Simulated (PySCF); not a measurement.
**From one method to the next for CsBr**

What do other methods print for CsBr?

Method: method and basis as typed in the scripts; program: PySCF 2.14.0.

4 further runs of the same task are left out: 1 for a known fault of the program, 3 that didn't finish.

## Step 1: The system as given

CsBr: 2 atoms, charge 0, spin multiplicity 1.

Bond lengths: Cs1–Br2 3.551 Å.

## Step 2: The run that the others are compared with

File input.py:

```python
from pyscf import gto, dft

mol = gto.M(
    atom='Cs 0 0 0; Br 0 0 3.551',
    basis='lanl2dz',
    ecp={'Cs': 'lanl2dz', 'Br': 'lanl2dz'},
    charge=0,
    spin=0,
    verbose=4,
)
mf = dft.RKS(mol, xc='o3lyp')
mf.kernel()
mf.stability(internal=True, external=True)
mf.dip_moment()
print('orbital energies (hartree):', mf.mo_energy[..., max(0, mol.nelec[1]-3):mol.nelec[0]+3].round(4))
```

Launch:

```
$ OMP_NUM_THREADS=1 python input.py
```

Log, shortened:

```text
[lines on the frontier levels of each cycle are left out]
PySCF version 2.14.0

[INPUT] verbose = 4
[INPUT] num. atoms = 2
[INPUT] num. electrons = 16
[INPUT] charge = 0
[INPUT] spin (= nelec alpha-beta = 2S) = 0
[INPUT] symmetry False subgroup None
[INPUT] Mole.unit = angstrom
[INPUT] Symbol           X                Y                Z      unit          X                Y                Z       unit  Magmom
[INPUT]  1 Cs     0.000000000000   0.000000000000   0.000000000000 AA    0.000000000000   0.000000000000   0.000000000000 Bohr   0.0
[INPUT]  2 Br     0.000000000000   0.000000000000   3.551000000000 AA    0.000000000000   0.000000000000   6.710417468331 Bohr   0.0

nuclear repulsion = 9.38838757757251
number of shells = 9
number of NR pGTOs = 35
number of NR cGTOs = 20
basis = lanl2dz
ecp = {'Cs': 'lanl2dz', 'Br': 'lanl2dz'}

******** <class 'pyscf.dft.rks.RKS'> ********
method = RKS
initial guess = minao
damping factor = 0
level_shift factor = 0
DIIS = <class 'pyscf.scf.diis.CDIIS'>
diis_start_cycle = 1
diis_space = 8
diis_damp = 0
SCF conv_tol = 1e-09
SCF conv_tol_grad = None
SCF max_cycles = 50
direct_scf = True
direct_scf_tol = 1e-13
XC library pyscf.dft.libxc version 7.0.0
    S. Lehtola, C. Steigemann, M. J.T. Oliveira, and M. A.L. Marques.,  SoftwareX 7, 1–5 (2018)
XC functionals = o3lyp
    W.-M. Hoe, A. J. Cohen, and N. C. Handy.,  Chem. Phys. Lett. 341, 319–328 (2001)
    A. J. Cohen and N. C. Handy.,  Mol. Phys. 99, 607 (2001)
radial grids:
    Treutler-Ahlrichs [JCP 102, 346 (1995); DOI:10.1063/1.469408] (M4) radial grids

becke partition: Becke, JCP 88, 2547 (1988); DOI:10.1063/1.454033
pruning grids: <function nwchem_prune>
grids dens level: 3
symmetrized grids: False
atomic radii adjust function: <function treutler_atomic_radii_adjust>
small_rho_cutoff = 0
Set gradient conv threshold to 3.16228e-05
Initial guess from minao.
tot grids = 44136
init E= -22.5961697538923
cycle= 1 E= -32.2971766783101  delta_E= -9.7  |g|= 1.27  |ddm|= 4.19
cycle= 2 E= -32.8180763408076  delta_E= -0.521  |g|= 0.817  |ddm|= 2.64
cycle= 3 E= -33.142614275931  delta_E= -0.325  |g|= 0.0705  |ddm|= 1.36
cycle= 4 E= -33.1477051508604  delta_E= -0.00509  |g|= 0.0216  |ddm|= 0.303
cycle= 5 E= -33.1480233448277  delta_E= -0.000318  |g|= 0.000556  |ddm|= 0.0518
cycle= 6 E= -33.1480236861887  delta_E= -3.41e-07  |g|= 0.000308  |ddm|= 0.00319
cycle= 7 E= -33.1480237547539  delta_E= -6.86e-08  |g|= 3.98e-06  |ddm|= 0.000742
cycle= 8 E= -33.148023754771  delta_E= -1.71e-11  |g|= 2.19e-07  |ddm|= 1.58e-05
Extra cycle  E= -33.148023754771  delta_E=    0  |g|= 2.26e-07  |ddm|= 1.03e-06
converged SCF energy = -33.148023754771
rhf_internal: lowest eigs of H = [0.20208378 0.20208479 0.31172871]
<class 'pyscf.dft.rks.RKS'> wavefunction is stable in the internal stability analysis
rhf_real2complex: lowest eigs of H = [0.04739806 0.04739822 0.05811129]
<class 'pyscf.dft.rks.RKS'> wavefunction is stable in the real -> complex stability analysis
rhf_external: lowest eigs of H = [0.0476978  0.04769781 0.05708746]
<class 'pyscf.dft.rks.RKS'> wavefunction is stable in the RHF/RKS -> UHF/UKS stability analysis
Dipole moment(X, Y, Z, Debye):  0.00000, -0.00000, -14.18876
orbital energies (hartree): [-0.1545 -0.1446 -0.1446 -0.0846 -0.0245 -0.0245]
```

Wall time 3 s (1 thread of Intel Xeon Platinum 8375C at 2.90GHz, shared host); peak memory 0.21 GiB.

In short: E(SCF) = -33.148024 Eh, 8 cycles, μ = 14.19 D, internal stable; real -> complex stable; RHF/RKS -> UHF/UKS stable.

The bond length is a typed value, not an optimised one.

## Step 3: Wb97x

Run 1 changes functional: o3lyp → wb97x.

input.py: that of step 2 with these lines changed.

```diff
@@ -10,3 +10,3 @@
 )
-mf = dft.RKS(mol, xc='o3lyp')
+mf = dft.RKS(mol, xc='wb97x')
 mf.kernel()
```

Launch:

```
$ OMP_NUM_THREADS=1 python input.py
```

Log, shortened:

```text
[lines on the frontier levels of each cycle are left out]
[... 36 set-up lines left out, the same as in an earlier log ...]
XC functionals = wb97x
    J.-D. Chai and M. Head-Gordon.,  J. Chem. Phys. 128, 084106 (2008)
[... 12 set-up lines left out, the same as in an earlier log ...]
init E= -22.4734834194358
cycle= 1 E= -33.0655749433224  delta_E= -10.6  |g|= 0.376  |ddm|= 3.77
cycle= 2 E= -33.1126686117885  delta_E= -0.0471  |g|= 0.131  |ddm|= 0.604
cycle= 3 E= -33.1199587456875  delta_E= -0.00729  |g|= 0.0168  |ddm|= 0.222
cycle= 4 E= -33.1205496544631  delta_E= -0.000591  |g|= 0.00613  |ddm|= 0.0589
cycle= 5 E= -33.120646074084  delta_E= -9.64e-05  |g|= 0.000875  |ddm|= 0.0339
cycle= 6 E= -33.1206480986231  delta_E= -2.02e-06  |g|= 0.000146  |ddm|= 0.00469
cycle= 7 E= -33.1206481460747  delta_E= -4.75e-08  |g|= 2.58e-05  |ddm|= 0.000788
cycle= 8 E= -33.1206481466677  delta_E= -5.93e-10  |g|= 2.23e-06  |ddm|= 9.65e-05
Extra cycle  E= -33.1206481466717  delta_E= -4.06e-12  |g|= 5.54e-07  |ddm|= 8.54e-06
converged SCF energy = -33.1206481466717
rhf_internal: lowest eigs of H = [0.50250105 0.50251125 0.5618023 ]
<class 'pyscf.dft.rks.RKS'> wavefunction is stable in the internal stability analysis
rhf_real2complex: lowest eigs of H = [0.12452619 0.12452647 0.13339185]
<class 'pyscf.dft.rks.RKS'> wavefunction is stable in the real -> complex stability analysis
rhf_external: lowest eigs of H = [0.1205588  0.12056042 0.12305184]
<class 'pyscf.dft.rks.RKS'> wavefunction is stable in the RHF/RKS -> UHF/UKS stability analysis
Dipole moment(X, Y, Z, Debye): -0.00000,  0.00000, -15.70556
orbital energies (hartree): [-0.251  -0.2434 -0.2434 -0.0124  0.0237  0.0237]
```

Run time: 3.2 s. Hardware: 1 thread of Intel Xeon Platinum 8375C at 2.90GHz, shared host.

Outcome: E(SCF) = -33.120648 Eh, 8 cycles, μ = 15.71 D, internal stable; real -> complex stable; RHF/RKS -> UHF/UKS stable.

## Step 4: Pw6b95

Run 2 changes functional: o3lyp → pw6b95.

input.py: that of step 2 with these lines changed.

```diff
@@ -10,3 +10,3 @@
 )
-mf = dft.RKS(mol, xc='o3lyp')
+mf = dft.RKS(mol, xc='pw6b95')
 mf.kernel()
```

Launch:

```
$ OMP_NUM_THREADS=1 python input.py
```

Log, shortened:

```text
[lines on the frontier levels of each cycle are left out]
[... 36 set-up lines left out, the same as in an earlier log ...]
XC functionals = pw6b95
    Y. Zhao and D. G. Truhlar.,  J. Phys. Chem. A 109, 5656 (2005)
[... 12 set-up lines left out, the same as in an earlier log ...]
init E= -22.501346187429
cycle= 1 E= -32.5359136656106  delta_E=  -10  |g|= 1.01  |ddm|=  4.1
cycle= 2 E= -32.8776774302042  delta_E= -0.342  |g|= 0.686  |ddm|= 2.19

cycle= 3 E= -32.2838105826848  delta_E= 0.594  |g|= 0.479  |ddm|= 6.33
cycle= 4 E= -33.0478645348659  delta_E= -0.764  |g|= 0.293  |ddm|= 6.26
cycle= 5 E= -33.0888386085217  delta_E= -0.041  |g|= 0.0626  |ddm|= 0.425
cycle= 6 E= -33.0910775164027  delta_E= -0.00224  |g|= 0.0176  |ddm|= 0.103
cycle= 7 E= -33.0913647422468  delta_E= -0.000287  |g|= 0.0014  |ddm|= 0.0599
cycle= 8 E= -33.0913687363398  delta_E= -3.99e-06  |g|= 0.000114  |ddm|= 0.0103
cycle= 9 E= -33.0913687465588  delta_E= -1.02e-08  |g|= 7.1e-05  |ddm|= 0.000499
cycle= 10 E= -33.0913687469234  delta_E= -3.65e-10  |g|= 7.26e-05  |ddm|= 5.42e-05
cycle= 11 E= -33.0913687456612  delta_E= 1.26e-09  |g|= 0.000204  |ddm|= 6.51e-05
cycle= 12 E= -33.0913687457347  delta_E= -7.36e-11  |g|= 0.000315  |ddm|= 6.18e-05
cycle= 13 E= -33.0913687471375  delta_E= -1.4e-09  |g|= 6.18e-05  |ddm|= 2.74e-05
cycle= 14 E= -33.0913687472924  delta_E= -1.55e-10  |g|= 0.000104  |ddm|= 5.45e-06
cycle= 15 E= -33.0913687476231  delta_E= -3.31e-10  |g|= 5.46e-06  |ddm|= 7.27e-06
Extra cycle  E= -33.0913687476181  delta_E= 5.01e-12  |g|= 3.9e-05  |ddm|= 6.92e-07
converged SCF energy = -33.0913687476181
rhf_internal: lowest eigs of H = [0.27476228 0.27476272 0.36046333]
<class 'pyscf.dft.rks.RKS'> wavefunction is stable in the internal stability analysis
rhf_real2complex: lowest eigs of H = [0.06546591 0.07559507 0.12408429]
<class 'pyscf.dft.rks.RKS'> wavefunction is stable in the real -> complex stability analysis
rhf_external: lowest eigs of H = [0.0658445  0.07094193 0.12286917]
<class 'pyscf.dft.rks.RKS'> wavefunction is stable in the RHF/RKS -> UHF/UKS stability analysis
Dipole moment(X, Y, Z, Debye): -0.00000,  0.00000, -14.75581
orbital energies (hartree): [-0.1749 -0.1662 -0.1662 -0.0706 -0.0127 -0.0127]
```

It took 7.1 s on 1 thread of Intel Xeon Platinum 8375C at 2.90GHz, shared host.

This run: E(SCF) = -33.091369 Eh, 15 cycles, μ = 14.76 D, internal stable; real -> complex stable; RHF/RKS -> UHF/UKS stable.

## Step 5: Lc_wpbe

Run 3 changes functional: o3lyp → lc_wpbe.

input.py: that of step 2 with these lines changed.

```diff
@@ -10,3 +10,3 @@
 )
-mf = dft.RKS(mol, xc='o3lyp')
+mf = dft.RKS(mol, xc='lc_wpbe')
 mf.kernel()
```

Launch:

```
$ OMP_NUM_THREADS=1 python input.py
```

Log, shortened:

```text
[lines on the frontier levels of each cycle are left out]
[... 36 set-up lines left out, the same as in an earlier log ...]
XC functionals = lc_wpbe
    O. A. Vydrov and G. E. Scuseria.,  J. Chem. Phys. 125, 234109 (2006)
[... 12 set-up lines left out, the same as in an earlier log ...]
init E= -22.5156845648087
cycle= 1 E= -33.1386988989065  delta_E= -10.6  |g|= 0.375  |ddm|= 3.78
cycle= 2 E= -33.166079986587  delta_E= -0.0274  |g|= 0.0722  |ddm|= 0.449
cycle= 3 E= -33.1683694180544  delta_E= -0.00229  |g|= 0.0118  |ddm|= 0.137
cycle= 4 E= -33.1685464850078  delta_E= -0.000177  |g|= 0.0035  |ddm|= 0.0305
cycle= 5 E= -33.1685748346684  delta_E= -2.83e-05  |g|= 0.000572  |ddm|= 0.0175
cycle= 6 E= -33.1685757237496  delta_E= -8.89e-07  |g|= 8.71e-05  |ddm|= 0.00311
cycle= 7 E= -33.1685757420275  delta_E= -1.83e-08  |g|= 1.07e-05  |ddm|= 0.000465
cycle= 8 E= -33.1685757421578  delta_E= -1.3e-10  |g|= 1.72e-06  |ddm|= 4.73e-05
Extra cycle  E= -33.1685757421598  delta_E= -1.99e-12  |g|= 3.65e-07  |ddm|= 4.81e-06
converged SCF energy = -33.1685757421598
rhf_internal: lowest eigs of H = [0.52699427 0.52699675 0.57611199]
<class 'pyscf.dft.rks.RKS'> wavefunction is stable in the internal stability analysis
rhf_real2complex: lowest eigs of H = [0.12949283 0.12949338 0.13748037]
<class 'pyscf.dft.rks.RKS'> wavefunction is stable in the real -> complex stability analysis
rhf_external: lowest eigs of H = [0.12622834 0.12623066 0.12660528]
<class 'pyscf.dft.rks.RKS'> wavefunction is stable in the RHF/RKS -> UHF/UKS stability analysis
Dipole moment(X, Y, Z, Debye):  0.00000, -0.00000, -15.82788
orbital energies (hartree): [-0.2632 -0.2562 -0.2562 -0.0221  0.0147  0.0147]
```

It took 4.1 s on 1 thread of Intel Xeon Platinum 8375C at 2.90GHz, shared host.

Outcome: E(SCF) = -33.168576 Eh, 8 cycles, μ = 15.83 D, internal stable; real -> complex stable; RHF/RKS -> UHF/UKS stable.

## Step 6: X3lyp

Run 4 changes functional: o3lyp → x3lyp.

input.py: that of step 2 with these lines changed.

```diff
@@ -10,3 +10,3 @@
 )
-mf = dft.RKS(mol, xc='o3lyp')
+mf = dft.RKS(mol, xc='x3lyp')
 mf.kernel()
```

Launch:

```
$ OMP_NUM_THREADS=1 python input.py
```

Log, shortened:

```text
[lines on the frontier levels of each cycle are left out]
[... 36 set-up lines left out, the same as in an earlier log ...]
XC functionals = x3lyp
    X. Xu and W. A. Goddard.,  Proc. Natl. Acad. Sci. U. S. A. 101, 2673 (2004)
[... 12 set-up lines left out, the same as in an earlier log ...]
init E= -22.4806524510118
cycle= 1 E= -32.4648699384462  delta_E= -9.98  |g|= 1.08  |ddm|= 4.14
cycle= 2 E= -32.8326656302764  delta_E= -0.368  |g|= 0.726  |ddm|= 2.34
cycle= 3 E= -33.0772024764506  delta_E= -0.245  |g|= 0.0774  |ddm|= 1.12
cycle= 4 E= -33.0816428114787  delta_E= -0.00444  |g|= 0.00632  |ddm|= 0.212
cycle= 5 E= -33.0816615135845  delta_E= -1.87e-05  |g|= 0.00104  |ddm|= 0.0136
cycle= 6 E= -33.0816620559657  delta_E= -5.42e-07  |g|= 1.63e-05  |ddm|= 0.00191
cycle= 7 E= -33.081662056595  delta_E= -6.29e-10  |g|= 3.2e-06  |ddm|= 9.26e-05
Extra cycle  E= -33.0816620566043  delta_E= -9.36e-12  |g|= 2.51e-06  |ddm|= 1.43e-05
converged SCF energy = -33.0816620566043
rhf_internal: lowest eigs of H = [0.25239557 0.25239576 0.34598783]
<class 'pyscf.dft.rks.RKS'> wavefunction is stable in the internal stability analysis
rhf_real2complex: lowest eigs of H = [0.06152822 0.06152903 0.07199079]
<class 'pyscf.dft.rks.RKS'> wavefunction is stable in the real -> complex stability analysis
rhf_external: lowest eigs of H = [0.06037199 0.06037217 0.06555015]
<class 'pyscf.dft.rks.RKS'> wavefunction is stable in the RHF/RKS -> UHF/UKS stability analysis
Dipole moment(X, Y, Z, Debye): -0.00000,  0.00000, -14.56853
orbital energies (hartree): [-0.1682 -0.1591 -0.1591 -0.0738 -0.0148 -0.0148]
```

Wall time 2.8 s (1 thread of Intel Xeon Platinum 8375C at 2.90GHz, shared host).

This run: E(SCF) = -33.081662 Eh, 7 cycles, μ = 14.57 D, internal stable; real -> complex stable; RHF/RKS -> UHF/UKS stable.

## Step 7: Hf,lyp

Run 5 changes functional: o3lyp → hf,lyp.

input.py: that of step 2 with these lines changed.

```diff
@@ -10,3 +10,3 @@
 )
-mf = dft.RKS(mol, xc='o3lyp')
+mf = dft.RKS(mol, xc='hf,lyp')
 mf.kernel()
```

Launch:

```
$ OMP_NUM_THREADS=1 python input.py
```

Log, shortened:

```text
[lines on the frontier levels of each cycle are left out]
[... 36 set-up lines left out, the same as in an earlier log ...]
XC functionals = hf,lyp
    C. Lee, W. Yang, and R. G. Parr.,  Phys. Rev. B 37, 785 (1988)
    B. Miehlich, A. Savin, H. Stoll, and H. Preuss.,  Chem. Phys. Lett. 157, 200 (1989)
[... 12 set-up lines left out, the same as in an earlier log ...]
init E= -22.2491363902796
cycle= 1 E= -33.0066903889108  delta_E= -10.8  |g|= 0.504  |ddm|= 3.78
cycle= 2 E= -33.0236486746144  delta_E= -0.017  |g|= 0.0301  |ddm|= 0.286
cycle= 3 E= -33.0240696835823  delta_E= -0.000421  |g|= 0.0047  |ddm|= 0.0598
cycle= 4 E= -33.0240962498313  delta_E= -2.66e-05  |g|= 0.00141  |ddm|= 0.012
cycle= 5 E= -33.0241003354768  delta_E= -4.09e-06  |g|= 0.000316  |ddm|= 0.00593
cycle= 6 E= -33.0241005737055  delta_E= -2.38e-07  |g|= 4.72e-05  |ddm|= 0.00158
cycle= 7 E= -33.024100577815  delta_E= -4.11e-09  |g|= 3.26e-06  |ddm|= 0.000224
cycle= 8 E= -33.0241005778323  delta_E= -1.72e-11  |g|= 4.68e-07  |ddm|= 1.64e-05
Extra cycle  E= -33.0241005778325  delta_E= -2.06e-13  |g|= 1.15e-07  |ddm|= 1.22e-06
converged SCF energy = -33.0241005778325
rhf_internal: lowest eigs of H = [0.61490033 0.6149009  0.65497509]
<class 'pyscf.dft.rks.RKS'> wavefunction is stable in the internal stability analysis
rhf_real2complex: lowest eigs of H = [0.15118865 0.1511891  0.15851203]
<class 'pyscf.dft.rks.RKS'> wavefunction is stable in the real -> complex stability analysis
rhf_external: lowest eigs of H = [0.14834574 0.14971735 0.14971881]
<class 'pyscf.dft.rks.RKS'> wavefunction is stable in the RHF/RKS -> UHF/UKS stability analysis
Dipole moment(X, Y, Z, Debye): -0.00000,  0.00000, -16.04270
orbital energies (hartree): [-0.2935 -0.2876 -0.2876 -0.0289  0.0117  0.0117]
```

Wall time 4.4 s (1 thread of Intel Xeon Platinum 8375C at 2.90GHz, shared host).

This run: E(SCF) = -33.024101 Eh, 8 cycles, μ = 16.04 D, internal stable; real -> complex stable; RHF/RKS -> UHF/UKS stable.

## Step 8: All runs together

| run | E(SCF) (hartree) | from base (eV) | cycles | gap (eV) | SCF dipole (D) | after the SCF |
| --- | --- | --- | --- | --- | --- | --- |
| base | -33.148024 | 0 | 8 | 1.63 | 14.19 | stable |
| wb97x | -33.120648 | not comparable | 8 | 6.29 | 15.71 | stable |
| pw6b95 | -33.091369 | not comparable | 15 | 2.60 | 14.76 | stable |
| lc_wpbe | -33.168576 | not comparable | 8 | 6.37 | 15.83 | stable |
| x3lyp | -33.081662 | not comparable | 7 | 2.32 | 14.57 | stable |
| hf,lyp | -33.024101 | not comparable | 8 | 7.04 | 16.04 | stable |

Wall time on 1 thread of Intel Xeon Platinum 8375C at 2.90GHz, shared host, start-up included: base 3 s; wb97x 3.2 s; pw6b95 7.1 s; lc_wpbe 4.1 s; x3lyp 2.8 s; hf,lyp 4.4 s.

**Reading.** The gap between the frontier levels is 1.6 eV with o3lyp (12 % exact exchange) and 2.6 eV with pw6b95 (28 %): exact exchange opens it. A lower total energy from another functional means nothing by itself.
